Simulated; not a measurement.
# NbTe2: the equilibrium cell, part 2 of 2

Aim: relax the cell and atoms of NbTe2.

DFT PBE+D3(BJ), scalar-relativistic, plane waves, PAW. Earlier steps stand in the parts before.

## (4) Second relaxation

File input.yaml:

```yaml
crystal:
  lattice:
    - [3.6359521208, 0.0, 0.0]
    - [-1.8179760604, 3.1488269036, 0.0]
    - [0.0, 0.0, 6.5908304681]
  atoms:
    - { symbol: Nb, position: [0.0, 0.0, 0.0] }
    - { symbol: Te, position: [0.6666666667, 0.3333333333, 0.7214236601] }
    - { symbol: Te, position: [0.3333333333, 0.6666666667, 0.2785763399] }
basis:
  ecutwfc: 420
kpoints:
  mp_grid: { grid: [15, 15, 6] }
hamiltonian:
  xc: pbe
  dispersion: d3bj
scf:
  occupations: { method: gaussian, width: 0.1 }
output:
  forces: true
  stress: true
  eigenvalues: true
  write_density: true
  write_potential: true
  elf: true
  volumetric_format: npy
relax:
  adjacent_minimum: "off"
  f_tol: 0.005
  max_steps: 80
  cell: { stress_tol: 0.05 }
```

On the command line:

```sh
> dft run input.yaml --threads 2 --pin off --max-ram 5120MiB --backend cpu --events-out ev --progress --plain --runs-dir out
```

The log of the run, shortened:

```text
Warning: RAYON_NUM_THREADS=2 ignored (pool sized by the plan → 2); use --threads N
[...]
Pseudopotentials: kind: paw
Pseudopotential: Nb, paw, valence charge 13, recommended cutoff 420 eV (normal), Nb.paw
Pseudopotential: Te, paw, valence charge 16, recommended cutoff 420 eV (normal), Te.paw
Functional definition: PBE
[...]
Crystal: 3 atoms, lattice volume = 75.458 Å³
Basis set: ecut = 420 eV, 1487 PW (Γ), exchange–correlation on 50×50×90 points (8 copies of the dense FFT grid, shifted against one another)
Bands: 27, of which v1, the nominal top of the filled ones, is band 23 counted from 1 (22 counted from 0)
Symmetry: 12 space group operations
Space group: P-3m1 (ITA 164), of the structure as read, at distance tolerance 4.2e-5 Å
k-points: 146 of 1350
[...]
SCF iter   1: F=—  HF=-18515.087797 eV  |F-HF|=—  |Δ(HF+E_count)|=         —  Δρ=2.75e-3  dr2=1.06e-2  ethr=1.77e-3  ⟨swp⟩=5.9  Hψ=17495  notcnv=0
[...]
  atom   1  Nb     0.00000000     0.00000000     0.00000000
  atom   2  Te     0.00000000     0.00000000    -0.00194687
  atom   3  Te     0.00000000    -0.00000000     0.00194687
[...]
--- Stress (GPa, compression-positive) ---
       -0.002618      -0.000000       0.000000
        0.000000      -0.002618      -0.000000
        0.000000      -0.000000      -0.017453
  P = ⅓ Tr σ = -0.0076 GPa (-0.076 kbar)
--- Band table (eV; the first three rows and the last of 146) ---
[...]
--- Relaxed structure (1 steps of the walk, 1 accepted, 1 SCFs on fresh bases) ---
  F+E_penalty+E_count = -18515.08627125 eV   max|allowed force component| = 1.947e-3 eV/Å   (the final SCF, on the basis selected at the relaxed cell)
  cell:  # Å, volume = 75.4583 Å³
    - [3.6359521208249954, 0.0, 0.0]
    - [-1.8179760604124977, 3.1488269035783527, 0.0]
    - [0.0, 0.0, 6.5908304681]
  atoms:
    - { symbol: Nb, position: [0.0, 0.0, 0.0] }
    - { symbol: Te, position: [0.6666666666666666, 0.3333333333333333, 0.7214236601] }
    - { symbol: Te, position: [0.3333333333333333, 0.6666666666666666, 0.27857633989999997] }
```

Run time: 29 s. Hardware: 2 threads of Intel Xeon at 2.70GHz, shared host; peak memory 0.57 GiB.

The steps of the relaxation:

```
step  energy from step 1 (eV/cell)  largest force component (eV/Å)  pressure (GPa)  volume (Å³)
   1                        0.0000                          0.0020           -0.01        75.46
   2                        0.0000                          0.0019           -0.01        75.46
```

Step 1 is the start. Step 2 repeats the geometry before it on a plane-wave basis chosen anew for that cell, so its energy need not be comparable with the rows above.

|  | before | after | change |
| --- | --- | --- | --- |
| a (Å) | 3.636 | 3.636 | 0.0 % |
| b (Å) | 3.636 | 3.636 | 0.0 % |
| c (Å) | 6.591 | 6.591 | 0.0 % |
| volume (Å³/atom) | 25.15 | 25.15 | 0.0 % |
| shortest distance (Å) | 2.789 | 2.789 | 0.0 % |
| space group (0.01 Å) | P-3m1 | P-3m1 | same |

Forces and stress were held to the start's 12 operations: a distortion of lower symmetry was not tested.

Density in a lattice plane of the grid's cell (edges 3.64 and 6.59 Å, at 0.000 of the third edge), which holds Nb.

Values in e/Å³, 12 rows by 6 columns:
```
3.83 1.53 0.25 0.19 0.25 1.53
0.43 0.31 0.29 0.32 0.29 0.31
0.14 0.19 0.34 0.47 0.34 0.19
0.07 0.12 0.27 0.41 0.27 0.12
0.03 0.06 0.14 0.20 0.14 0.06
0.02 0.04 0.08 0.11 0.08 0.04
0.03 0.06 0.14 0.20 0.14 0.06
0.07 0.12 0.27 0.41 0.27 0.12
0.14 0.19 0.34 0.47 0.34 0.19
0.43 0.31 0.29 0.32 0.29 0.31
3.83 1.53 0.25 0.19 0.25 1.53
4.20 3.40 0.27 0.15 0.27 3.40
```
Columns run along the first of these edges and rows up along the second, over one cell in 6 and 12 even steps from the bottom left corner. Atoms in the plane (fractional): Nb at (0.00, 0.00).

ELF in the same plane.

Values, 12 rows by 6 columns:
```
0.73 0.58 0.22 0.47 0.22 0.58
0.20 0.22 0.55 0.60 0.55 0.22
0.19 0.40 0.59 0.51 0.59 0.40
0.12 0.30 0.58 0.56 0.58 0.30
0.03 0.11 0.41 0.54 0.41 0.11
0.01 0.04 0.13 0.19 0.13 0.04
0.03 0.11 0.41 0.54 0.41 0.11
0.12 0.30 0.58 0.56 0.58 0.30
0.19 0.40 0.59 0.51 0.59 0.40
0.20 0.22 0.55 0.60 0.55 0.22
0.73 0.58 0.22 0.47 0.22 0.58
0.05 0.76 0.15 0.32 0.15 0.76
```
Columns run along the first of these edges and rows up along the second, over one cell in 6 and 12 even steps from the bottom left corner. Atoms in the plane (fractional): Nb at (0.00, 0.00).

Both are smooth fields of the valence electrons: close to the nuclei they are not physical.

Maxima of ELF outside the ion cores: 0.70 beside Te, off the lines to its neighbours, 1.2 Å from Te.

## (5) Summary of results

What follows sums up all 2 parts. Changes of volume or cell count from the first structure of part 1.

```
                      quantity                                                                       value
                  relaxed cell  a = 3.636 Å, b = 3.636 Å, c = 6.591 Å, α = 90.00°, β = 90.00°, γ = 120.00°
          space group (0.01 Å)                                                             P-3m1 (No. 164)
                        volume                                                               25.15 Å³/atom
energy, smearing taken to zero                                                          -6171.6938 eV/atom
               gap on the mesh                                                                none (metal)
            remaining pressure                                                                   -0.01 GPa
```

What this shows: Relaxation lowered the volume by 11.9 %. The shape changed too: the edges of the input's cell moved by -2.3, -2.3, -7.8 %. It is a metal on this mesh. Spin-orbit coupling is left out for Te.
